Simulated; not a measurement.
# Ti: varying the input

Aim: change settings of a sound input for Ti at random, sound and unsound, see how each run ends, and step back from each failure until it runs.

Method: DFT PBE, scalar-relativistic, plane waves, PAW for the reference; the trials change it, as their inputs show.

4 further runs of the same task are left out: 1 for a known fault of the program, 1 that didn't finish, 2 set aside as unsound or not needed.

### Step 1. The system as given

It takes space group P6/mmm (No. 191, hexagonal). The conventional cell has a = 4.567 Å, b = 4.567 Å, c = 2.826 Å, α = 90.00°, β = 90.00°, γ = 120.00°. Ti (site symmetry 6/mmm) is surrounded by 14 Ti at 2.83 to 2.99 Å. Ti (site symmetry -6m2) is surrounded by 11 Ti at 2.64 to 2.99 Å.

As a file:

```
Ti
1.0
     4.56737    0.00000    0.00000
    -2.28369    3.95546    0.00000
     0.00000    0.00000    2.82624
Ti
3
Direct
  0.00000 0.00000 0.00000
  0.33333 0.66667 0.50000
  0.66667 0.33333 0.50000
```

Source of the structure: the Materials Project (structure only). It is taken as it stands there.

### Step 2. The reference input

The input, input.yaml:

```yaml
crystal:
  lattice:
    - [4.5673748306, 0.0, 0.0]
    - [-2.2836874153, 3.9554626319, 0.0]
    - [0.0, 0.0, 2.82624427]
  atoms:
    - { symbol: Ti, position: [0.0, 0.0, 0.0] }
    - { symbol: Ti, position: [0.33333333, 0.66666667, 0.5] }
    - { symbol: Ti, position: [0.66666667, 0.33333333, 0.5] }
basis:
  ecutwfc: 420
kpoints:
  mp_grid: { grid: [6, 6, 6] }
hamiltonian:
  xc: pbe
scf:
  occupations: { method: gaussian, width: 0.1 }
output:
  forces: true
  stress: true
  eigenvalues: true
```

It was run beforehand and gave: -2499.6726 eV/atom at zero smearing, pressure 0.96 GPa, largest force 0.000 eV/Å, no gap on the mesh, in 7 SCF cycles and 6 s.

These settings were drawn at random to show what each does; none of the numbers is a converged property of the crystal. Energies are extrapolated to zero smearing. Many trials also carry a cap on SCF cycles, which stays when other changes are undone.

### Step 3. Trial 1

The input, input.yaml:

```yaml
crystal:
  lattice:
    - [4.5673748306, 0.0, 0.0]
    - [-2.2836874153, 3.9554626319, 0.0]
    - [0.0, 0.0, 2.82624427]
  atoms:
    - { symbol: Ti, position: [0.0, 0.0, 0.0] }
    - { symbol: Ti, position: [0.3333333333, 0.6666666667, 0.5] }
    - { symbol: Ti, position: [0.6666666667, 0.3333333333, 0.5] }
total_charge: -0.5
basis:
  ecutwfc: "27 Ry"
kpoints:
  mp_grid: { grid: [6, 6, 6] }
hamiltonian:
  xc: pbe
  dispersion: d3bjatm
scf:
  occupations: { method: fermi_dirac, width: "0.005 Ry" }
output:
  forces: true
  stress: true
  eigenvalues: true
```

On the command line:

```
$ dft run input.yaml --threads 1 --pin off --max-ram 1331MiB --backend cpu --events-out ev --progress --plain --runs-dir out
```

The log of the run (excerpt; [...] marks lines left out):

```text
Warning: basis.ecutwfc = 367.353714320838 eV is below the records' recommended 420 eV, and the density's cutoff is lower with it unless basis.ecutrho_ratio is high enough to keep the records' density cutoff: compare with a run at a higher cutoff
Warning: RAYON_NUM_THREADS=1 ignored (pool sized by the plan → 1); use --threads N
[...]
Pseudopotentials: kind: paw
Pseudopotential: Ti, paw, valence charge 12, recommended cutoff 420 eV (normal), Ti.paw
Functional definition: PBE
[...]
Crystal: 3 atoms, lattice volume = 51.059 Å³
Basis set: ecut = 367.353714320838 eV, 795 PW (Γ), exchange–correlation on 60×60×36 points (8 copies of the dense FFT grid, shifted against one another)
Bands: 23, of which v1, the nominal top of the filled ones, is band 18 counted from 1 (17 counted from 0)
Symmetry: 24 space group operations
Space group: P6/mmm (ITA 191), of the structure as read, at distance tolerance 3.7e-5 Å
k-points: 28 of 216
[...]
SCF iter   1: F=—  HF=-7494.215775 eV  |F-HF|=—  |Δ(HF+E_count)|=         —  Δρ=4.56e-2  dr2=1.01e0  ethr=1.77e-3  ⟨swp⟩=4.1  Hψ=2243  notcnv=0
[...]
SCF iter   7: F=-7493.887655 eV  HF=-7493.887655 eV  |F-HF|=4.89e-8  |Δ(HF+E_count)|=   2.18e-8  Δρ=1.24e-5  dr2=7.42e-8  ethr=2.74e-10  ⟨swp⟩=2.8  Hψ=2185  notcnv=0
[...]
SCF converged after 7 iterations
Free energy (F): -7493.887655 eV
[...]
E sigma→0 (E₀):  -7493.861177 eV
Entropy (-TS):   -0.052956 eV (-17.652 meV/atom)
Fermi energy:    13.713665 eV
[...]
--- Forces (eV/Å), atoms counted from 1 ---
  atom   1  Ti     0.00000000    -0.00000000     0.00000000
  atom   2  Ti     0.00000000     0.00000000     0.00000000
  atom   3  Ti     0.00000000    -0.00000000     0.00000000
[...]
--- Stress (GPa, compression-positive) ---
      -14.187390       0.000000       0.000000
        0.000000     -14.187390       0.000000
        0.000000       0.000000     -16.969243
  P = ⅓ Tr σ = -15.1147 GPa (-151.147 kbar)
--- Band table (eV; the first three rows and the last of 28) ---
  k-point 0: bands = ["-43.0964", "-42.8703", "-42.7034", "-19.4331", "-19.4331", "-19.3776", "-19.3776", "-19.0701", "-18.8774", "-18.7976", "-18.7590", "-18.7590", "7.3526", "11.5923", "12.8381", "12.8381", "12.9183", "12.9183", "13.5373", "14.3052", "14.9345", "14.9345", "15.4684"]
[...]
```

Run time: 4.3 s. Hardware: 1 thread of an x86-64 CPU, shared host; peak memory 0.34 GiB.

The run converges in 7 SCF iterations on 28 irreducible k-points: pressure -15.11 GPa (with the neutralising background of the charged cell), no gap on the mesh. It warns that the cutoff lies under the recommended one.

### Step 4. Trial 2

The input, input.yaml:

```yaml
crystal:
  lattice:
    - [4.5673748306, 0.0, 0.0]
    - [-2.2836874153, 3.9554626319, 0.0]
    - [0.0, 0.0, 2.82624427]
  atoms:
    - { symbol: Ti, position: [0.0, 0.0, 0.0] }
    - { symbol: Ti, position: [0.3333333333, 0.6666666667, 0.5] }
    - { symbol: Ti, position: [0.6666666667, 0.3333333333, 0.5] }
basis:
  ecutwfc: 330
kpoints:
  mp_grid: { grid: [6, 6, 6] }
hamiltonian:
  xc: pbe
  hubbard: { sites: [{ species: Ti, l: d, u: 6.4, j: 1.0 }] }
scf:
  occupations: { method: gaussian, width: 0.1 }
output:
  forces: true
  stress: true
  eigenvalues: true
accuracy: high
```

On the command line:

```
$ dft run input.yaml --threads 1 --pin off --max-ram 1331MiB --backend cpu --events-out ev --progress --plain --runs-dir out
```

The log of the run (excerpt; [...] marks lines left out):

```text
Warning: basis.ecutwfc = 330 eV is below the records' recommended 420 eV, and the density's cutoff is lower with it unless basis.ecutrho_ratio is high enough to keep the records' density cutoff: compare with a run at a higher cutoff
Warning: RAYON_NUM_THREADS=1 ignored (pool sized by the plan → 1); use --threads N
Ti: projections on atomic orbitals take those of the free atom [Ne] 3s2 3p6 3d2 4s2, of charge +0.00 (hamiltonian.pseudopotentials.projection_atoms); the dataset's partial waves leave at most 4.1e-7 of an orbital's norm unspanned inside its sphere
[...]
Pseudopotentials: kind: paw
Pseudopotential: Ti, paw, valence charge 12, recommended cutoff 420 eV (normal), Ti.paw
Functional definition: PBE
[...]
Crystal: 3 atoms, lattice volume = 51.059 Å³
Basis set: ecut = 330 eV, 681 PW (Γ), exchange–correlation on 64×64×40 points (8 copies of the dense FFT grid, shifted against one another)
Bands: 22, of which v1, the nominal top of the filled ones, is band 18 counted from 1 (17 counted from 0)
[...]
SCF converged after 15 iterations
Free energy (F): -7482.155128 eV
[...]
E sigma→0 (E₀):  -7482.151676 eV
Entropy (-TS):   -0.006904 eV (-2.301 meV/atom)
Fermi energy:    14.321458 eV
[...]
--- DFT+U+J on-site energies (Liechtenstein; fll double counting; per corrected site; eV) ---
  site 0 (l=d): U=6.4000  J=1.0000  Tr N=2.7631  E_int=20.186870  E_dc=15.062518  E_U=5.124352
  site 1 (l=d): U=6.4000  J=1.0000  Tr N=2.9765  E_int=23.690437  E_dc=18.098939  E_U=5.591499
  site 2 (l=d): U=6.4000  J=1.0000  Tr N=2.9765  E_int=23.690437  E_dc=18.098939  E_U=5.591499
--- Forces (eV/Å), atoms counted from 1 ---
  atom   1  Ti     0.00000000    -0.00000000     0.00000000
  atom   2  Ti    -0.00000000     0.00000000     0.00000000
  atom   3  Ti     0.00000000    -0.00000000     0.00000000
[...]
--- Stress (GPa, compression-positive) ---
       11.803461       0.000000       0.000000
        0.000000      11.803461       0.000000
        0.000000       0.000000       7.413195
  P = ⅓ Tr σ = 10.3400 GPa (103.400 kbar)
--- Band table (eV; the first three rows and the last of 28) ---
[... band rows left out ...]
[...]
Occupation matrices written to <dir>
```

Run time: 8.5 s. Hardware: 1 thread of an x86-64 CPU, shared host; peak memory 0.34 GiB.

The run converges in 15 SCF iterations on 28 irreducible k-points: pressure 10.34 GPa, no gap on the mesh. It warns that the cutoff lies under the recommended one; that the count of filled bands differs between k-points. Under a U the state reached may not be the lowest.

### Step 5. Trial 3

The input, input.yaml:

```yaml
crystal:
  lattice:
    - [4.4630032409, 0.0, 0.0]
    - [-2.2315016205, 3.8650741838, 0.0]
    - [0.0, 0.0, 2.7616602106]
  atoms:
    - { symbol: Ti, position: [0.0, 0.0, 0.0] }
    - { symbol: Ti, position: [0.3333333333, 0.6666666667, 0.5] }
    - { symbol: Ti, position: [0.6666666667, 0.3333333333, 0.5] }
basis:
  ecutwfc: 420
kpoints:
  mp_grid: { grid: [3, 3, 2] }
hamiltonian:
  xc: lda
scf:
  occupations: { method: fermi_dirac, width: "100 K" }
  mixing: { algorithm: msr1, beta: 0.16, ndim: 6, q_tf: 0.4 }
  initial_density: { chi_scale: 0, normalization: atom }
  max_iter: 88
output:
  forces: true
  stress: true
  eigenvalues: true
```

On the command line:

```
$ dft run input.yaml --threads 1 --pin off --max-ram 1331MiB --backend cpu --events-out ev --progress --plain --runs-dir out
```

The log of the run (excerpt; [...] marks lines left out):

```text
Warning: RAYON_NUM_THREADS=1 ignored (pool sized by the plan → 1); use --threads N
[...]
Pseudopotentials: kind: paw
Pseudopotential: Ti, paw, valence charge 12, recommended cutoff 420 eV (normal), Ti.paw
Functional definition: SPW92
[...]
Crystal: 3 atoms, lattice volume = 47.638 Å³
Basis set: ecut = 420 eV, 939 PW (Γ)
Bands: 22, of which v1, the nominal top of the filled ones, is band 18 counted from 1 (17 counted from 0)
Symmetry: 24 space group operations
Space group: P6/mmm (ITA 191), of the structure as read, at distance tolerance 3.6e-5 Å
k-points: 6 of 18
[...]
SCF iter   1: F=—  HF=-7352.208591 eV  |F-HF|=—  |Δ(HF+E_count)|=         —  Δρ=6.73e-2  dr2=2.78e0  ethr=3.10e-3  ⟨swp⟩=4.2  Hψ=466  notcnv=0
[...]
SCF iter  10: F=-7351.604764 eV  HF=-7351.604764 eV  |F-HF|=2.94e-9  |Δ(HF+E_count)|=   8.86e-7  Δρ=3.63e-6  dr2=4.10e-9  ethr=2.78e-10  ⟨swp⟩=3.0  Hψ=486  notcnv=0
[...]
SCF converged after 10 iterations
Free energy (F): -7351.604764 eV
[...]
E sigma→0 (E₀):  -7351.602761 eV
Entropy (-TS):   -0.004006 eV (-1.335 meV/atom)
Fermi energy:    14.607295 eV
[...]
--- Forces (eV/Å), atoms counted from 1 ---
  atom   1  Ti    -0.00000000    -0.00000000     0.00000000
  atom   2  Ti    -0.00000000     0.00000000     0.00000000
  atom   3  Ti     0.00000000    -0.00000000     0.00000000
[...]
--- Stress (GPa, compression-positive) ---
        5.422226      -0.000000       0.000000
        0.000000       5.422226       0.000000
        0.000000       0.000000     -27.457956
  P = ⅓ Tr σ = -5.5378 GPa (-55.378 kbar)
--- Band table (eV; the first three rows and the last of 6) ---
  k-point 0: bands = ["-41.6833", "-41.3378", "-41.1125", "-18.3985", "-18.3985", "-18.2298", "-18.2298", "-17.7942", "-17.5337", "-17.4649", "-17.4649", "-17.4275", "8.2477", "12.3378", "13.6867", "13.6867", "13.8263", "13.8263", "14.5296", "15.2115", "15.7976", "15.7976"]
[...]
```

Wall time 2.5 s (1 thread of an x86-64 CPU, shared host); peak memory 0.27 GiB.

The run converges in 10 SCF iterations on 6 irreducible k-points: pressure -5.54 GPa, no gap on the mesh.

### Step 6. Trial 4

The input, input.yaml:

```yaml
crystal:
  lattice:
    - [4.5673748306, 0.0, 0.0]
    - [-2.2836874153, 3.9554626319, 0.0]
    - [0.0, 0.0, 2.82624427]
  atoms:
    - { symbol: Ti, position: [0.0, 0.0, 0.0] }
    - { symbol: Ti, position: [0.3333333333, 0.6666666667, 0.5] }
    - { symbol: Ti, position: [0.6666666667, 0.3333333333, 0.5] }
basis:
  ecutwfc: 420
  ecutrho_ratio: 12
kpoints:
  mp_grid: { grid: [6, 6, 6] }
hamiltonian:
  xc: pbe
scf:
  occupations: { method: gaussian, width: 0.1 }
output:
  forces: false
  stress: false
  eigenvalues: true
```

On the command line:

```
$ dft run input.yaml --threads 1 --pin off --max-ram 1331MiB --backend cpu --events-out ev --progress --plain --runs-dir out
```

The log of the run (excerpt; [...] marks lines left out):

```text
Warning: RAYON_NUM_THREADS=1 ignored (pool sized by the plan → 1); use --threads N
[...]
Pseudopotentials: kind: paw
Pseudopotential: Ti, paw, valence charge 12, recommended cutoff 420 eV (normal), Ti.paw
Functional definition: PBE
[...]
Crystal: 3 atoms, lattice volume = 51.059 Å³
Basis set: ecut = 420 eV, 975 PW (Γ)
Bands: 22, of which v1, the nominal top of the filled ones, is band 18 counted from 1 (17 counted from 0)
Symmetry: 24 space group operations
Space group: P6/mmm (ITA 191), of the structure as read, at distance tolerance 3.7e-5 Å
k-points: 28 of 216
[...]
SCF iter   1: F=—  HF=-7499.037778 eV  |F-HF|=—  |Δ(HF+E_count)|=         —  Δρ=1.09e-2  dr2=8.10e-2  ethr=1.77e-3  ⟨swp⟩=4.0  Hψ=2086  notcnv=0
[...]
SCF iter   7: F=-7499.024951 eV  HF=-7499.024951 eV  |F-HF|=9.87e-10  |Δ(HF+E_count)|=   1.65e-8  Δρ=1.93e-6  dr2=1.96e-9  ethr=2.78e-10  ⟨swp⟩=2.2  Hψ=1311  notcnv=0
[...]
SCF converged after 7 iterations
Free energy (F): -7499.024951 eV
[...]
E sigma→0 (E₀):  -7499.017835 eV
Entropy (-TS):   -0.014234 eV (-4.745 meV/atom)
Fermi energy:    13.556426 eV
[...]
--- Band table (eV; the first three rows and the last of 28) ---
  k-point 0: bands = ["-43.2679", "-43.0040", "-42.8357", "-19.5955", "-19.5955", "-19.4897", "-19.4897", "-19.2084", "-19.0061", "-18.9229", "-18.8853", "-18.8853", "7.4893", "11.6182", "12.8696", "12.8696", "12.9606", "12.9606", "13.5584", "14.2615", "14.8772", "14.8772"]
[...]
```

Wall time 4.6 s (1 thread of an x86-64 CPU, shared host); peak memory 0.37 GiB.

The run converges in 7 SCF iterations on 28 irreducible k-points: the reference's energy to 0.01 meV per atom, no gap on the mesh.

### Step 7. Trial 5

The input, input.yaml:

```yaml
crystal:
  lattice:
    - [4.5673748306, 0.0, 0.0]
    - [-2.2836874153, 3.9554626319, 0.0]
    - [0.0, 0.0, 2.82624427]
  atoms:
    - { symbol: Ti, position: [0.0, 0.0, 0.0] }
    - { symbol: Ti, position: [0.3333333333, 0.6666666667, 0.5] }
    - { symbol: Ti, position: [0.6666666667, 0.3333333333, 0.5] }
basis:
  ecutwfc: 17.0
kpoints:
  mp_grid: { grid: [6, 6, 6] }
hamiltonian:
  xc: pbe
scf:
  occupations: { method: gaussian, width: 0.1 }
  self_checks: high
  max_iter: 86
output:
  forces: true
  stress: true
  eigenvalues: true
```

On the command line:

```
$ dft run input.yaml --threads 1 --pin off --max-ram 1331MiB --backend cpu --events-out ev --progress --plain --runs-dir out
```

The log of the run:

```text
Error: inconsistent input (basis.ecutwfc, kpoints): the smallest per-k basis holds n_pw = 6 plane waves (k-point 8, counted from 0 among those solved) but the deck needs at least 19 band(s) per channel, and no run solves more bands than the smallest per-k basis has plane waves; raise basis.ecutwfc until the smallest per-k basis, which caps the automatic band count, holds at least 19 plane waves
```

It took 0.14 s on 1 thread, shared host; peak memory 0.08 GiB.

The program refuses the input.

### Step 8. Trial 5, with the wavefunction cutoff set back

input.yaml, as its differences from that of step 7:

```diff
@@ -10,3 +10,3 @@
 basis:
-  ecutwfc: 17.0
+  ecutwfc: 420
 kpoints:
```

On the command line:

```
$ dft run input.yaml --threads 1 --pin off --max-ram 1331MiB --backend cpu --events-out ev --progress --plain --runs-dir out
```

The log of the run (excerpt; [...] marks lines left out):

```text
Warning: RAYON_NUM_THREADS=1 ignored (pool sized by the plan → 1); use --threads N
[...]
Pseudopotentials: kind: paw
Pseudopotential: Ti, paw, valence charge 12, recommended cutoff 420 eV (normal), Ti.paw
Functional definition: PBE
[...]
Crystal: 3 atoms, lattice volume = 51.059 Å³
Basis set: ecut = 420 eV, 975 PW (Γ), exchange–correlation on 64×64×40 points (8 copies of the dense FFT grid, shifted against one another)
Bands: 22, of which v1, the nominal top of the filled ones, is band 18 counted from 1 (17 counted from 0)
Symmetry: 24 space group operations
Space group: P6/mmm (ITA 191), of the structure as read, at distance tolerance 3.7e-5 Å
k-points: 28 of 216
[...]
SCF iter   1: F=—  HF=-7499.037805 eV  |F-HF|=—  |Δ(HF+E_count)|=         —  Δρ=1.09e-2  dr2=8.11e-2  ethr=1.77e-3  ⟨swp⟩=4.0  Hψ=2089  notcnv=0
[...]
SCF iter   7: F=-7499.024951 eV  HF=-7499.024951 eV  |F-HF|=1.09e-9  |Δ(HF+E_count)|=   1.62e-8  Δρ=2.00e-6  dr2=2.12e-9  ethr=2.78e-10  ⟨swp⟩=4.0  Hψ=1883  notcnv=0
[...]
SCF converged after 7 iterations
Free energy (F): -7499.024951 eV
[...]
E sigma→0 (E₀):  -7499.017834 eV
Entropy (-TS):   -0.014234 eV (-4.745 meV/atom)
Fermi energy:    13.556427 eV
[...]
--- Forces (eV/Å), atoms counted from 1 ---
  atom   1  Ti    -0.00000000    -0.00000000     0.00000000
  atom   2  Ti     0.00000000     0.00000000     0.00000000
  atom   3  Ti     0.00000000    -0.00000000     0.00000000
[...]
--- Stress (GPa, compression-positive) ---
        1.003006       0.000000       0.000000
       -0.000000       1.003006       0.000000
        0.000000       0.000000       0.861793
  P = ⅓ Tr σ = 0.9559 GPa (9.559 kbar)
--- Band table (eV; the first three rows and the last of 28) ---
  k-point 0: bands = ["-43.2679", "-43.0040", "-42.8357", "-19.5955", "-19.5955", "-19.4896", "-19.4896", "-19.2084", "-19.0061", "-18.9229", "-18.8853", "-18.8853", "7.4893", "11.6182", "12.8696", "12.8696", "12.9606", "12.9606", "13.5584", "14.2615", "14.8772", "14.8772"]
[...]
```

Run time: 4.5 s. Hardware: 1 thread of an x86-64 CPU, shared host; peak memory 0.33 GiB.

The run converges in 7 SCF iterations on 28 irreducible k-points: the reference's energy to 0.01 meV per atom, pressure 0.96 GPa, no gap on the mesh.

### Step 9. Trial 6

The input, input.yaml:

```yaml
crystal:
  lattice:
    - [4.5673748306, 0.0, 0.0]
    - [-2.2836874153, 3.9554626319, 0.0]
    - [0.0, 0.0, 2.82624427]
  atoms:
    - { symbol: Ti, position: [0.0, 0.0, 0.0] }
    - { symbol: Ti, position: [0.3333333333, 0.6666666667, 0.5] }
    - { symbol: Ti, position: [0.6666666667, 0.3333333333, 0.5] }
total_charge: 0.1
basis:
  ecutwfc: 420
kpoints:
  mp_grid: { kspacing: 1.0 }
hamiltonian:
  xc: blyp
scf:
  occupations: { method: gaussian, width: 0.1 }
  convergence: { dr2_threshold: "1e-2 eV" }
output:
  forces: true
  stress: true
  eigenvalues: true
  dos: {}
accuracy: high
```

On the command line:

```
$ dft run input.yaml --threads 1 --pin off --max-ram 1331MiB --backend cpu --events-out ev --progress --plain --runs-dir out
```

The log of the run (excerpt; [...] marks lines left out):

```text
Warning: scf.convergence.dr2_threshold = 1e-2 eV is looser than this run's default, which is 1e-7 eV or tighter. The error in the forces grows as the threshold's square root, so leave the key out unless less accurate forces are enough
Warning: output.stress: scf.convergence.dr2_threshold = 1e-2 eV is looser than the 3e-10 eV advised for a printed stress (1e-10 eV for each atom of the cell: 3). What an SCF threshold leaves in a stress goes as its square root, and in the free energy as the threshold itself, and one [...]
Warning: RAYON_NUM_THREADS=1 ignored (pool sized by the plan → 1); use --threads N
[...]
Pseudopotentials: kind: paw
Pseudopotential: Ti, paw, valence charge 12, recommended cutoff 420 eV (normal), Ti.paw
Functional definition: BLYP
[...]
Crystal: 3 atoms, lattice volume = 51.059 Å³
Basis set: ecut = 420 eV, 975 PW (Γ), exchange–correlation on 72×72×48 points (8 copies of the dense FFT grid, shifted against one another)
Bands: 22, of which v1, the nominal top of the filled ones, is band 18 counted from 1 (17 counted from 0)
Symmetry: 24 space group operations
Space group: P6/mmm (ITA 191), of the structure as read, at distance tolerance 3.7e-5 Å
k-points: 4 of 12
[...]
SCF iter   1: F=—  HF=-7519.256670 eV  |F-HF|=—  |Δ(HF+E_count)|=         —  Δρ=3.62e-2  dr2=1.06e0  ethr=1.77e-3  ⟨swp⟩=4.0  Hψ=294  notcnv=0
[...]
SCF iter   6: F=-7519.103477 eV  HF=-7519.103477 eV  |F-HF|=8.34e-9  |Δ(HF+E_count)|=   7.32e-6  Δρ=1.44e-5  dr2=7.60e-8  ethr=1.92e-8  ⟨swp⟩=1.2  Hψ=227  notcnv=0
[...]
SCF converged after 6 iterations
Free energy (F): -7519.103477 eV
[...]
E sigma→0 (E₀):  -7519.096519 eV
Entropy (-TS):   -0.013915 eV (-4.638 meV/atom)
Fermi energy:    13.816153 eV
[...]
--- Forces (eV/Å), atoms counted from 1 ---
  atom   1  Ti    -0.00000000     0.00000000     0.00000000
  atom   2  Ti    -0.00000000     0.00000000     0.00000000
  atom   3  Ti    -0.00000000    -0.00000000     0.00000000
[...]
--- Stress (GPa, compression-positive) ---
        4.474435       0.000000       0.000000
        0.000000       4.474435       0.000000
        0.000000       0.000000       2.532453
  P = ⅓ Tr σ = 3.8271 GPa (38.271 kbar)
--- Band table (eV) ---
  k-point 0: bands = ["-42.7927", "-42.3228", "-42.1453", "-19.2303", "-19.2303", "-18.8897", "-18.8897", "-18.7521", "-18.4279", "-18.3256", "-18.2966", "-18.2966", "8.1240", "12.1059", "13.3664", "13.3664", "13.5248", "13.5248", "14.0836", "14.6907", "15.3172", "15.3172"]
[...]
```

Wall time 2.2 s (1 thread of an x86-64 CPU, shared host); peak memory 0.3 GiB.

The run converges in 6 SCF iterations on 4 irreducible k-points: pressure 3.83 GPa (with the neutralising background of the charged cell), no gap on the mesh. It warns that the SCF threshold is loose for the forces; that the typed SCF threshold is loose for the stress.

(Continued in part 2 of 2.)
